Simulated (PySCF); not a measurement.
# RbCl (SMILES [Cl][Rb]) at r2SCAN/def2-TZVPP (core potential)

Aim: the vertical ionisation energy of RbCl at r2SCAN/def2-TZVPP (core potential), from 2 runs. The job is set up through a Python script.

Program for the calculation: PySCF 2.14.0.

8 further runs of the same task are left out: 2 that didn't finish, 6 set aside as unsound or not needed.

**1. The system as given**

The species is RbCl (2 atoms), meant as a singlet with charge 0. SMILES: `[Cl][Rb]`. The shape is that of a PBE0-D4/def2-TZVP optimisation.

Bond lengths: Cl1–Rb2 2.844 Å.

**2. A single-point energy at r2SCAN/def2-TZVPP (core potential)**

calc.py reads:

```python
# RbCl
from pyscf import gto, dft

mol = gto.M(
    atom=[
    ('Cl', (0.000000, 0.000000, -0.064480)),
    ('Rb', (-0.000000, -0.000000, 2.779300)),
],
    ecp={'Rb': 'def2-svp'},
    charge=0,
    basis='def2-tzvpp',
    max_memory=1860,
    verbose=3,
)

myscf = dft.RKS(mol)
myscf.xc = 'r2scan'
myscf.conv_tol = 1e-10
myscf.grids.level = 5
myscf.kernel()
if not myscf.converged:
    myscf = myscf.newton().run(myscf.mo_coeff, myscf.mo_occ)

etot = myscf.e_tot
print('Final energy', etot)
```

Command:

```sh
OMP_NUM_THREADS=1 python calc.py
```

The program printed:

```text
converged SCF energy = -484.37012840041
Final energy -484.3701284004103
```

Wall time 11 s (1 thread of Arm Neoverse V1, shared host); peak memory 0.42 GiB.

**3. The doublet cation, same level**

calc.py reads:

```python
from pyscf import gto, dft

mol = gto.M(
    atom=[
    ('Cl', (0.000000, 0.000000, -0.064480)),
    ('Rb', (-0.000000, -0.000000, 2.779300)),
],
    basis='def2-tzvpp',
    max_memory=1860,
    ecp={'Rb': 'def2-svp'},
    spin=1,
    charge=1,
    verbose=4,
)

calc0 = dft.UKS(mol)
calc0.xc = 'r2scan'
calc0.conv_tol = 1e-10
calc0.grids.level = 5
calc0.kernel()
if not calc0.converged:
    calc0 = calc0.newton().run(calc0.mo_coeff, calc0.mo_occ)

etot = calc0.e_tot
print(f'total energy: {etot:.8f} hartree')
```

Command:

```sh
OMP_NUM_THREADS=1 python calc.py
```

The program printed:

```text
PySCF version 2.14.0

[INPUT] num. atoms = 2
[INPUT] num. electrons = 25
[INPUT] charge = 1
[INPUT] spin (= nelec alpha-beta = 2S) = 1
[INPUT] symmetry False subgroup None
[INPUT] Mole.unit = angstrom
[INPUT] Symbol           X                Y                Z      unit          X                Y                Z       unit  Magmom
[INPUT]  1 Cl     0.000000000000   0.000000000000  -0.064480000000 AA    0.000000000000   0.000000000000  -0.121849540512 Bohr   0.0
[INPUT]  2 Rb     0.000000000000   0.000000000000   2.779300000000 AA    0.000000000000   0.000000000000   5.252115818004 Bohr   0.0

nuclear repulsion = 28.470596625182
number of shells = 28
number of NR pGTOs = 113
number of NR cGTOs = 82
basis = def2-tzvpp
ecp = {'Rb': 'def2-svp'}

******** <class 'pyscf.dft.uks.UKS'> ********
method = UKS
initial guess = minao
damping factor = 0
level_shift factor = 0
DIIS = <class 'pyscf.scf.diis.CDIIS'>
diis_start_cycle = 1
diis_space = 8
diis_damp = 0
SCF conv_tol = 1e-10
SCF conv_tol_grad = None
SCF max_cycles = 50
direct_scf = True
direct_scf_tol = 1e-13
number electrons alpha = 13  beta = 12
XC library pyscf.dft.libxc version 7.0.0
    S. Lehtola, C. Steigemann, M. J.T. Oliveira, and M. A.L. Marques.,  SoftwareX 7, 1–5 (2018)
XC functionals = r2scan
    J. W. Furness, A. D. Kaplan, J. Ning, J. P. Perdew, and J. Sun.,  J. Phys. Chem. Lett. 11, 8208-8215 (2020)
    J. W. Furness, A. D. Kaplan, J. Ning, J. P. Perdew, and J. Sun.,  J. Phys. Chem. Lett. 11, 9248-9248 (2020)
    J. W. Furness, A. D. Kaplan, J. Ning, J. P. Perdew, and J. Sun.,  J. Phys. Chem. Lett. 11, 8208-8215 (2020)
    J. W. Furness, A. D. Kaplan, J. Ning, J. P. Perdew, and J. Sun.,  J. Phys. Chem. Lett. 11, 9248-9248 (2020)
radial grids:
    Treutler-Ahlrichs [JCP 102, 346 (1995); DOI:10.1063/1.469408] (M4) radial grids

becke partition: Becke, JCP 88, 2547 (1988); DOI:10.1063/1.454033
pruning grids: <function nwchem_prune>
grids dens level: 5
symmetrized grids: False
atomic radii adjust function: <function treutler_atomic_radii_adjust>
small_rho_cutoff = 0
Set gradient conv threshold to 1e-05
tot grids = 90376
init E= -481.548223306053
[... the frontier-level lines of each cycle are left out ...]



cycle= 1 E= -484.029494707012  delta_E= -2.48  |g|= 0.216  |ddm|= 1.68
cycle= 2 E= -484.050853011392  delta_E= -0.0214  |g|= 0.111  |ddm|= 0.504
cycle= 3 E= -484.056814818262  delta_E= -0.00596  |g|= 0.0293  |ddm|= 0.148
cycle= 4 E= -484.057157874375  delta_E= -0.000343  |g|= 0.00612  |ddm|= 0.0211
cycle= 5 E= -484.057175101122  delta_E= -1.72e-05  |g|= 0.000853  |ddm|= 0.00685
cycle= 6 E= -484.057175369262  delta_E= -2.68e-07  |g|= 0.000419  |ddm|= 0.00121
cycle= 7 E= -484.057175425326  delta_E= -5.61e-08  |g|= 2.12e-05  |ddm|= 0.00035
cycle= 8 E= -484.057175425564  delta_E= -2.38e-10  |g|= 3.81e-06  |ddm|= 2.72e-05
cycle= 9 E= -484.057175425578  delta_E= -1.41e-11  |g|= 1.16e-06  |ddm|= 6.5e-06
Extra cycle  E= -484.057175425581  delta_E= -2.61e-12  |g|= 9.55e-07  |ddm|= 3.86e-06
converged SCF energy = -484.057175425581  <S^2> = 0.75577386  2S+1 = 2.0057655
total energy: -484.05717543 hartree
```

Run time: 21 s. Hardware: 1 thread of Arm Neoverse V1, shared host; peak memory 0.43 GiB.

**4. What came out**

At r2SCAN/def2-TZVPP (core potential):

| quantity | value |
| --- | --- |
| singlet RbCl: total energy | -484.37013 Eh |
| singlet RbCl: dipole moment | 10.90 D |
| singlet RbCl: HOMO energy | -4.80 eV |
| singlet RbCl: LUMO energy | -1.16 eV |
| singlet RbCl: HOMO–LUMO gap | 3.64 eV |
| doublet cation: total energy | -484.05718 Eh |
| doublet cation: HOMO energy (highest over α and β) | -13.37 eV |
| doublet cation: LUMO energy (lowest over α and β) | -12.12 eV |
| doublet cation: ⟨S²⟩ | 0.756 |
| vertical ionisation energy (to the doublet cation) | 8.516 eV |

Removing an electron at fixed nuclei costs 8.52 eV (822 kJ/mol). −ε(HOMO) before ionisation, 4.80 eV, is 3.72 eV below this ionisation energy.
